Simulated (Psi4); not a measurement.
# BrF (bromine fluoride): BLYP/cc-pVTZ

What is the vertical ionisation energy of BrF (bromine fluoride) at BLYP/cc-pVTZ? The job is set up through a Python script.

The results are computed with Psi4 1.11.

2 further runs of the same task are left out: 2 that didn't finish.

**Experimental background.**

NIST CCCBDB quotes, for the gas: dipole moment 1.42 D.

The runs below are set against these values where they give the same quantity.

## (1) The molecule

BrF: 2 atoms, total charge 0, spin state singlet. As SMILES, `FBr`. The coordinates come from a PBE0-D4/def2-TZVP relaxation.

Bond lengths: F1–Br2 1.754 Å.

## (2) Energy and forces at BLYP/cc-pVTZ

Contents of brf.xyz:

```xyz
2
BrF
F      0.000000     0.000000     0.023210
Br     0.000000     0.000000     1.776730
```

Contents of brf.py:

```python
import psi4

psi4.set_memory(2200000000)
psi4.set_num_threads(1)
psi4.core.set_output_file('output.dat', False)

with open('brf.xyz') as f:
    atoms = ''.join(f.readlines()[2:])
mol = psi4.geometry('0 1\n' + atoms + 'symmetry c1')

psi4.set_options({
    'basis': 'cc-pVTZ',
    'puream': True,
    'e_convergence': 1e-09,
    'd_convergence': 1e-08,
    'scf_type': 'pk',
    'dft_radial_points': 99,
    'dft_spherical_points': 590,
})

energy_value, wavefunction = psi4.gradient("blyp", return_wfn=True)
psi4.oeprop(wavefunction, "QUADRUPOLE", "MULLIKEN_CHARGES", "DIPOLE", title="BLYP")
print('gradient / Eh bohr^-1')
print(energy_value.np.round(6))
print(f'energy = {wavefunction.energy():.10f} Eh')
for k, v in sorted(psi4.core.scalar_variables().items()):
    print(f'{k:45s} {v:18.10f}')
```

Command:

```console
$ python brf.py
```

output.dat:

```text
[...]
  Running in c1 symmetry.
[...]
  Nuclear repulsion =   95.060690132447888
[...]
  Multiplicity = 1
[...]
  Nalpha       = 22
  Nbeta        = 22
[...]
    Number of basis functions: 73
[...]
   @RKS iter   1: -2673.80159764494738   -1.25689e+00   1.60725e-02 DIIS/ADIIS
[...]
   @RKS iter  10: -2674.04579439091185   -1.13687e-11   6.78938e-09 DIIS
[...]
    Orbital Energies [Eh]
    ---------------------
    Doubly Occupied:
       1A   -481.212132     2A    -61.905271     3A    -55.833866
       4A    -55.826077     5A    -55.826077     6A    -24.312842
       7A     -8.465944     8A     -6.355106     9A     -6.330786
      10A     -6.330786    11A     -2.559778    12A     -2.553586
      13A     -2.553586    14A     -2.535823    15A     -2.535823
      16A     -1.103067    17A     -0.722880    18A     -0.459501
      19A     -0.396167    20A     -0.396167    21A     -0.262797
      22A     -0.262797
[...]
  @RKS Final Energy: -2674.04579439091185
   => Energetics <=
    Nuclear Repulsion Energy =             95.0606901324478883
    One-Electron Energy =               -3909.1350820103029946
    Two-Electron Energy =                1241.7684362458091982
    DFT Exchange-Correlation Energy =    -101.7398387588660427
    Empirical Dispersion Energy =           0.0000000000000000
    VV10 Nonlocal Energy =                  0.0000000000000000
    Total Energy =                      -2674.0457943909118512
[...]
  -Total Gradient:
     Atom            X                  Y                   Z
    ------   -----------------  -----------------  -----------------
       1        0.000000000000     0.000000000000     0.025971944857
       2        0.000000000001     0.000000000001    -0.025961672552
[...]
 Multipole Moments:
 ------------------------------------------------------------------------------------
     Multipole            Electronic (a.u.)      Nuclear  (a.u.)        Total (a.u.)
 ------------------------------------------------------------------------------------
 L = 1.  Multiply by 2.5417464519 to convert [e a0] to [Debye]
 Dipole X            :         -0.0000000            0.0000000           -0.0000000
 Dipole Y            :          0.0000000            0.0000000            0.0000000
 Dipole Z            :          2.0293769           -1.5337389            0.4956380
 Magnitude           :                                                    0.4956380
 L = 2.  Multiply by 1.3450342976 to convert [e a0^2] to [Debye ang]
 Quadrupole XX       :        -17.3178687            0.0000000          -17.3178687
 Quadrupole XY       :          0.0000000            0.0000000            0.0000000
[...]
  Mulliken Charges: (a.u.)
   Center  Symbol    Alpha    Beta     Spin     Total
       1     F     4.63038  4.63038  0.00000 -0.26075
       2    BR    17.36962 17.36962  0.00000  0.26075
   Total alpha = 22.00000, Total beta = 22.00000, Total charge =  0.00000
```

The script printed:

```text
gradient / Eh bohr^-1
[[ 0.        0.        0.025972]
 [ 0.        0.       -0.025962]]
energy = -2674.0457943909 Eh
CURRENT ENERGY                                  -2674.0457943909
CURRENT REFERENCE ENERGY                        -2674.0457943909
DD SOLVATION ENERGY                                 0.0000000000
DFT FUNCTIONAL TOTAL ENERGY                     -2674.0457943909
DFT TOTAL ENERGY                                -2674.0457943909
DFT VV10 ENERGY                                     0.0000000000
DFT XC ENERGY                                    -101.7398387589
GRID ELECTRONS ALPHA                               21.9999999010
GRID ELECTRONS BETA                                21.9999999010
GRID ELECTRONS TOTAL                               43.9999998019
NUCLEAR REPULSION ENERGY                           95.0606901324
ONE-ELECTRON ENERGY                             -3909.1350820103
PCM POLARIZATION ENERGY                             0.0000000000
PE ENERGY                                           0.0000000000
SCF ITERATION ENERGY                            -2674.0457943909
SCF ITERATIONS                                     10.0000000000
SCF TOTAL ENERGY                                -2674.0457943909
TWO-ELECTRON ENERGY                              1241.7684362458
XC GRID RADIAL POINTS                              99.0000000000
XC GRID SPHERICAL POINTS                          590.0000000000
XC GRID TOTAL POINTS                           109329.0000000000
```

It took 2.4 min on 1 thread of Intel Xeon at 2.50GHz (Skylake/Cascade Lake), shared host; peak memory 1.3 GiB.

## (3) The doublet cation: the energy at UBLYP/cc-pVTZ

brf.xyz is that of step 2.

Contents of calc.py:

```python
import psi4

psi4.set_memory('2200 MB')
psi4.set_num_threads(1)
psi4.core.set_output_file('output.dat', False)

with open('brf.xyz') as f:
    atoms = ''.join(f.readlines()[2:])
molecule = psi4.geometry('1 2\n' + atoms + 'symmetry c1')

options = {'basis': 'cc-pVTZ', 'reference': 'uks', 'puream': True, 'e_convergence': 1e-09, 'd_convergence': 1e-08, 'scf_type': 'pk', 'dft_radial_points': 99, 'dft_spherical_points': 590, 'maxiter': 100}
psi4.set_options(options)

E, wfn = psi4.energy('blyp', molecule=molecule, return_wfn=True)
psi4.oeprop(wfn, 'DIPOLE', 'LOWDIN_CHARGES', 'QUADRUPOLE', title='BLYP')
print(f'total energy {E:.8f} hartree = {E * 27.211386:.5f} eV')
```

Command:

```console
$ python calc.py
```

output.dat:

```text
[...]
  Running in c1 symmetry.
[...]
  Nuclear repulsion =   95.060690132447888
[...]
  Multiplicity = 2
[...]
  Nalpha       = 22
  Nbeta        = 21
[...]
    Number of basis functions: 73
[...]
   @UKS iter   1: -2673.46057628449080   -9.15864e-01   1.42639e-02 DIIS/ADIIS
[...]
   @UKS iter  16: -2673.62550497872598   -4.09273e-12   2.02389e-09 DIIS
[...]
   @S^2 Observed:                7.514902383E-01
[...]
    Orbital Energies [Eh]
    ---------------------
    Alpha Occupied:
       1A   -481.599785     2A    -62.289098     3A    -56.216821
       4A    -56.215172     5A    -56.208092     6A    -24.671271
       7A     -8.848105     8A     -6.732581     9A     -6.725175
      10A     -6.705792    11A     -2.941773    12A     -2.941120
      13A     -2.926688    14A     -2.921628    15A     -2.918145
      16A     -1.440932    17A     -1.081929    18A     -0.791646
      19A     -0.742890    20A     -0.717938    21A     -0.628828
      22A     -0.591613
    Alpha Virtual:
      23A     -0.487074    24A     -0.066062    25A     -0.043171
[...]
  @UKS Final Energy: -2673.62550497872598
   => Energetics <=
    Nuclear Repulsion Energy =             95.0606901324478883
    One-Electron Energy =               -3893.0847562932176515
    Two-Electron Energy =                1225.7738807429952885
    DFT Exchange-Correlation Energy =    -101.3753195609517235
    Empirical Dispersion Energy =           0.0000000000000000
    VV10 Nonlocal Energy =                  0.0000000000000000
    Total Energy =                      -2673.6255049787259850
[...]
 Multipole Moments:
 ------------------------------------------------------------------------------------
     Multipole            Electronic (a.u.)      Nuclear  (a.u.)        Total (a.u.)
 ------------------------------------------------------------------------------------
 L = 1.  Multiply by 2.5417464519 to convert [e a0] to [Debye]
 Dipole X            :          0.0000000            0.0000000            0.0000000
 Dipole Y            :          0.0000000            0.0000000            0.0000000
 Dipole Z            :          2.0722667           -1.5337389            0.5385278
 Magnitude           :                                                    0.5385278
 L = 2.  Multiply by 1.3450342976 to convert [e a0^2] to [Debye ang]
 Quadrupole XX       :        -15.1738104            0.0000000          -15.1738104
 Quadrupole XY       :         -0.0154145            0.0000000           -0.0154145
[...]
```

The script printed:

```text
total energy -2673.62550498 hartree = -72753.05564 eV
```

Wall time 51 s (1 thread of Intel Xeon at 2.50GHz (Skylake/Cascade Lake), shared host); peak memory 1.3 GiB.

## (4) What came out

Level: BLYP/cc-pVTZ.

| quantity | value |
| --- | --- |
| singlet BrF: total energy | -2674.04579 Eh |
| singlet BrF: dipole moment | 1.26 D |
| singlet BrF: HOMO energy | -7.15 eV |
| singlet BrF: LUMO energy | -4.27 eV |
| singlet BrF: HOMO–LUMO gap | 2.88 eV |
| singlet BrF: largest force on an atom | 1.336 eV/Å |
| doublet cation: total energy | -2673.62550 Eh |
| doublet cation: HOMO energy (highest over α and β) | -15.82 eV |
| doublet cation: LUMO energy (lowest over α and β) | -15.78 eV |
| doublet cation: ⟨S²⟩ | 0.751 |
| vertical ionisation energy (to the doublet cation) | 11.437 eV |

**Reading.** The vertical ionisation energy comes to 11.44 eV (264 kcal/mol). The largest force (singlet BrF) is 1.34 eV/Å: the shape isn't a stationary point for this species at this level. The negative HOMO energy of the first species, 7.15 eV, lies 4.29 eV below that difference. At BLYP/cc-pVTZ: The measured dipole moment is 1.42 D (NIST CCCBDB); the computed value is 0.16 D (11 %) too low.
